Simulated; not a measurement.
# ScZn12: one candidate structure

Aim: relax ScZn12 from this start, structure reported for this formula (I4/mmm, No. 139), and see where it ends.

Computed with an electronic-structure code (DFT PBE, scalar-relativistic, plane waves, PAW, unless a step's input says otherwise).

**1. Starting point**

Symmetry: I4/mmm, No. 139, tetragonal system. Conventional cell: a = 8.814 Å, b = 8.814 Å, c = 5.140 Å, α = 90.00°, β = 90.00°, γ = 90.00°. Sc (site symmetry 4/mmm) has 20 Zn at 3.18 to 3.37 Å as nearest neighbours. Around Zn (site symmetry 2/m) lie 10 Zn at 2.56 to 2.73 Å. Around Zn (site symmetry m2m) lie 9 Zn at 2.45 to 2.84 Å. Around Zn (site symmetry m2m) lie 10 Zn at 2.56 to 2.84 Å.

Coordinates:

```cif
data_structure
_symmetry_space_group_name_H-M 'I4/mmm'
_symmetry_Int_Tables_number 139
_cell_length_a 8.8140
_cell_length_b 8.8140
_cell_length_c 5.1400
_cell_angle_alpha 90.000
_cell_angle_beta 90.000
_cell_angle_gamma 90.000
_cell_volume 399.31
loop_
_atom_site_label
_atom_site_type_symbol
_atom_site_symmetry_multiplicity
_atom_site_Wyckoff_symbol
_atom_site_fract_x
_atom_site_fract_y
_atom_site_fract_z
_atom_site_occupancy
Sc1 Sc 2 a 0.00000 0.00000 0.00000 1
Zn1 Zn 8 f 0.75000 0.75000 0.75000 1
Zn2 Zn 8 i 0.86100 0.50000 0.50000 1
Zn3 Zn 8 j 0.27700 0.50000 0.00000 1
```

**2. Probe: one point at the start**

Contents of input.yaml:

```yaml
crystal:
  lattice:
    - [-4.407, 4.407, 2.57]
    - [4.407, -4.407, 2.57]
    - [4.407, 4.407, -2.57]
  atoms:
    - { symbol: Sc, position: [0.0, 0.0, 0.0] }
    - { symbol: Zn, position: [0.5, 0.5, 0.5] }
    - { symbol: Zn, position: [0.5, 0.0, 0.0] }
    - { symbol: Zn, position: [0.0, 0.0, 0.5] }
    - { symbol: Zn, position: [0.0, 0.5, 0.0] }
    - { symbol: Zn, position: [0.0, 0.361, 0.361] }
    - { symbol: Zn, position: [0.361, 0.0, 0.361] }
    - { symbol: Zn, position: [0.0, 0.639, 0.639] }
    - { symbol: Zn, position: [0.639, 0.0, 0.639] }
    - { symbol: Zn, position: [0.5, 0.277, 0.777] }
    - { symbol: Zn, position: [0.277, 0.5, 0.777] }
    - { symbol: Zn, position: [0.5, 0.723, 0.223] }
    - { symbol: Zn, position: [0.723, 0.5, 0.223] }
basis:
  ecutwfc: 420
kpoints:
  mp_grid: { grid: [4, 4, 4] }
hamiltonian:
  xc: pbe
scf:
  occupations: { method: gaussian, width: 0.1 }
  lower_state_search: "off"
output:
  forces: true
  stress: true
  eigenvalues: true
```

Run with:

```sh
$ dft run input.yaml --threads 1 --pin off --max-ram 2560MiB --backend cpu --events-out ev --progress --plain --runs-dir out
```

Log (excerpt; [...] marks lines left out):

```text
[...]
SCF converged after 8 iterations
Free energy (F): -41965.724014 eV
[...]
E sigma→0 (E₀):  -41965.719513 eV
Entropy (-TS):   -0.009002 eV (-0.692 meV/atom)
Fermi energy:    11.378458 eV
[...]
--- Forces (eV/Å), atoms counted from 1 ---
  atom   1  Sc     0.00000000     0.00000000     0.00000000
  atom   2  Zn     0.00000000    -0.00000000    -0.00000000
  atom   3  Zn     0.00000000    -0.00000000     0.00000000
  atom   4  Zn     0.00000000     0.00000000     0.00000000
  atom   5  Zn     0.00000000     0.00000000    -0.00000000
  atom   6  Zn    -0.71115629     0.00000000    -0.00000000
  atom   7  Zn    -0.00000000    -0.71115629     0.00000000
  atom   8  Zn     0.71115629     0.00000000    -0.00000000
[...]
--- Stress (GPa, compression-positive) ---
       -0.401365      -0.000000       0.000000
       -0.000000      -0.401365       0.000000
        0.000000       0.000000       2.861272
  P = ⅓ Tr σ = 0.6862 GPa (6.862 kbar)
--- Band table (eV; the first three rows and the last of 13) ---
[...]
```

It took 15 s on 1 thread of Arm Neoverse V2, shared host; peak memory 0.56 GiB.

Read-out: pressure 0.7 GPa, largest force 0.71 eV/Å, gap on this mesh none (metal). Stress or forces are large, so a loose relaxation on a coarse mesh comes first.

(Continued in part 2 of 3.)
